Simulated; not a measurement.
Geometry optimisation, DFT PBE-D3(BJ), scalar-relativistic, plane waves, PAW.

Input file:

```yaml
crystal:
  lattice:
    - [-3.076526, -5.328699, 0.0]
    - [4.614789, -2.66435, 0.0]
    - [0.0, 0.0, 12.5837]
  atoms:
    - { symbol: Si, position: [0.74999997, 0.49999998, 0.3997325] }
    - { symbol: Si, position: [0.74999997, 0.49999998, 0.80007767] }
    - { symbol: Si, position: [0.49999998, 0.33333332, 8.288e-05] }
    - { symbol: Si, position: [0.49999996, 0.66666663, 0.19990901] }
    - { symbol: Si, position: [0.49999998, 0.33333332, 0.59978168] }
    - { symbol: C, position: [0.74999997, 0.49999998, 0.95044397] }
    - { symbol: C, position: [0.49999996, 0.66666663, 0.35002156] }
    - { symbol: C, position: [0.49999998, 0.33333332, 0.1501115] }
    - { symbol: C, position: [0.74999997, 0.49999998, 0.54972737] }
    - { symbol: C, position: [0.49999998, 0.33333332, 0.75011176] }
    - { symbol: Si, position: [0.49999999, 2.0e-08, 0.3997325] }
    - { symbol: Si, position: [0.49999999, 2.0e-08, 0.80007767] }
    - { symbol: Si, position: [0.24999996, 0.83333326, 8.288e-05] }
    - { symbol: Si, position: [0.24999999, 0.16666666, 0.19990901] }
    - { symbol: Si, position: [0.24999996, 0.83333326, 0.59978168] }
    - { symbol: C, position: [0.49999999, 2.0e-08, 0.95044397] }
    - { symbol: C, position: [0.24999999, 0.16666666, 0.35002156] }
    - { symbol: C, position: [0.24999996, 0.83333326, 0.1501115] }
    - { symbol: C, position: [0.49999999, 2.0e-08, 0.54972737] }
    - { symbol: C, position: [0.24999996, 0.83333326, 0.75011176] }
    - { symbol: Si, position: [0.24999997, 0.49999996, 0.3997325] }
    - { symbol: Si, position: [0.24999997, 0.49999996, 0.80007767] }
    - { symbol: Si, position: [-2.0e-08, 0.3333333, 8.288e-05] }
    - { symbol: Si, position: [-3.0e-08, 0.66666661, 0.19990901] }
    - { symbol: Si, position: [-2.0e-08, 0.3333333, 0.59978168] }
    - { symbol: C, position: [0.24999997, 0.49999996, 0.95044397] }
    - { symbol: C, position: [-3.0e-08, 0.66666661, 0.35002156] }
    - { symbol: C, position: [-2.0e-08, 0.3333333, 0.1501115] }
    - { symbol: C, position: [0.24999997, 0.49999996, 0.54972737] }
    - { symbol: C, position: [-2.0e-08, 0.3333333, 0.75011176] }
    - { symbol: Si, position: [0.0, 0.0, 0.3997325] }
    - { symbol: Si, position: [0.0, 0.0, 0.80007767] }
    - { symbol: Si, position: [0.74999995, 0.83333328, 8.288e-05] }
    - { symbol: Si, position: [0.74999998, 0.16666668, 0.19990901] }
    - { symbol: Si, position: [0.74999995, 0.83333328, 0.59978168] }
    - { symbol: C, position: [0.0, 0.0, 0.95044397] }
    - { symbol: C, position: [0.74999998, 0.16666668, 0.35002156] }
    - { symbol: C, position: [0.74999995, 0.83333328, 0.1501115] }
    - { symbol: C, position: [0.0, 0.0, 0.54972737] }
    - { symbol: C, position: [0.74999995, 0.83333328, 0.75011176] }
    - { symbol: B, position: [0.50421769, 0.65553288, 0.05241674], spin: 1.0 }
magnetization:
  spin_polarized: true
basis:
  ecutwfc: 420.0
kpoints:
  mp_grid: { grid: [2, 2, 1] }
hamiltonian:
  xc: pbe
  dispersion: d3bj
  pseudopotentials: { kind: paw, paw: { folder: soft_1 } }
scf:
  occupations: { method: fermi_dirac, width: 0.05 }
  lower_state_search: "off"
relax:
  f_tol: 0.03
  max_steps: 60
  adjacent_minimum: "off"
```

Command:

```bash
$ dft run input.yaml --threads 2 --pin off --max-ram 5120MiB --backend cpu --events-out ev --progress --plain --runs-dir out
```

Where does it end, and by what steps?

The run converged. Limits of this set-up: coarse k mesh, a small cell, in which the defect meets its images. After 18 steps the energy has fallen by 2.610 eV; Si4 moved furthest, 0.94 Å. Parted: Si4–C8 (1.88 → 2.87 Å). Joined: Si4–Si11 (3.08 → 2.38 Å), Si4–Si14 (3.08 → 2.47 Å), Si4–Si34 (3.08 → 2.47 Å), C8–B41 (2.11 → 1.58 Å), C18–B41 (2.20 → 1.85 Å), C38–B41 (2.17 → 1.85 Å).

```
step  energy less start (eV)  largest force component (eV/Å)  accepted
   0                  0.0000                           4.288       yes
   1                 -0.7186                           2.534       yes
   2                 -1.1945                           1.493       yes
   3                 -1.7080                           1.693       yes
   4                 -2.1950                           0.673       yes
   5                 -2.2057                           1.256       yes
   6                 -2.2484                           0.488       yes
   7                 -2.2769                           0.248       yes
   8                 -2.3720                           0.636       yes
   9                 -2.4482                           0.656       yes
  10                 -2.3497                           1.495        no
  11                 -2.0816                           1.861        no
  12                 -2.5272                           0.378       yes
  13                 -2.5936                           0.236       yes
  14                 -2.6084                           0.071       yes
  15                 -2.6100                           0.039       yes
  16                 -2.6087                           0.119        no
  17                 -2.6102                           0.032       yes
  18                 -2.6104                           0.009       yes
```

```xyz
41
Lattice="-3.0765 -5.3287 0.0000 4.6148 -2.6644 0.0000 0.0000 0.0000 12.5837" Properties=species:S:1:pos:R:3
Si 0.007 -5.366 5.048
Si -0.038 -5.325 10.012
Si -0.045 -3.527 -0.127
Si 2.225 -4.838 3.021
Si 0.030 -3.571 7.548
C -0.092 -5.312 11.873
C 1.580 -4.466 4.622
C -0.002 -3.552 1.737
C 0.000 -5.344 6.913
C -0.007 -3.549 9.409
Si -1.435 -2.724 5.132
Si -1.565 -2.650 9.994
Si 2.967 -3.550 -0.093
Si -0.007 -1.836 2.479
Si 3.089 -3.546 7.529
C -1.589 -2.636 11.853
C 0.048 -1.795 4.393
C 2.988 -3.555 1.817
C -1.503 -2.686 6.970
C 3.060 -3.531 9.401
Si 1.573 -2.653 5.048
Si 1.515 -2.635 10.012
Si 1.463 -0.845 -0.061
Si 3.015 -1.741 2.479
Si 1.530 -0.884 7.527
C 1.477 -2.594 11.873
C 3.108 -1.795 4.361
C 1.479 -0.855 1.848
C 1.551 -2.658 6.913
C 1.500 -0.867 9.390
Si 0.037 -0.022 4.997
Si -0.029 0.016 10.049
Si 1.480 -6.125 -0.093
Si -1.491 -4.406 2.479
Si 1.539 -6.232 7.529
C -0.078 0.044 11.940
C -1.499 -4.474 4.393
C 1.495 -6.140 1.817
C 0.003 -0.003 6.873
C 1.511 -6.214 9.401
B 1.347 -4.331 1.444
```

Run time: 4.8 min on 2 threads of Arm Neoverse V1, with other jobs on the host, peak memory 1 GiB.
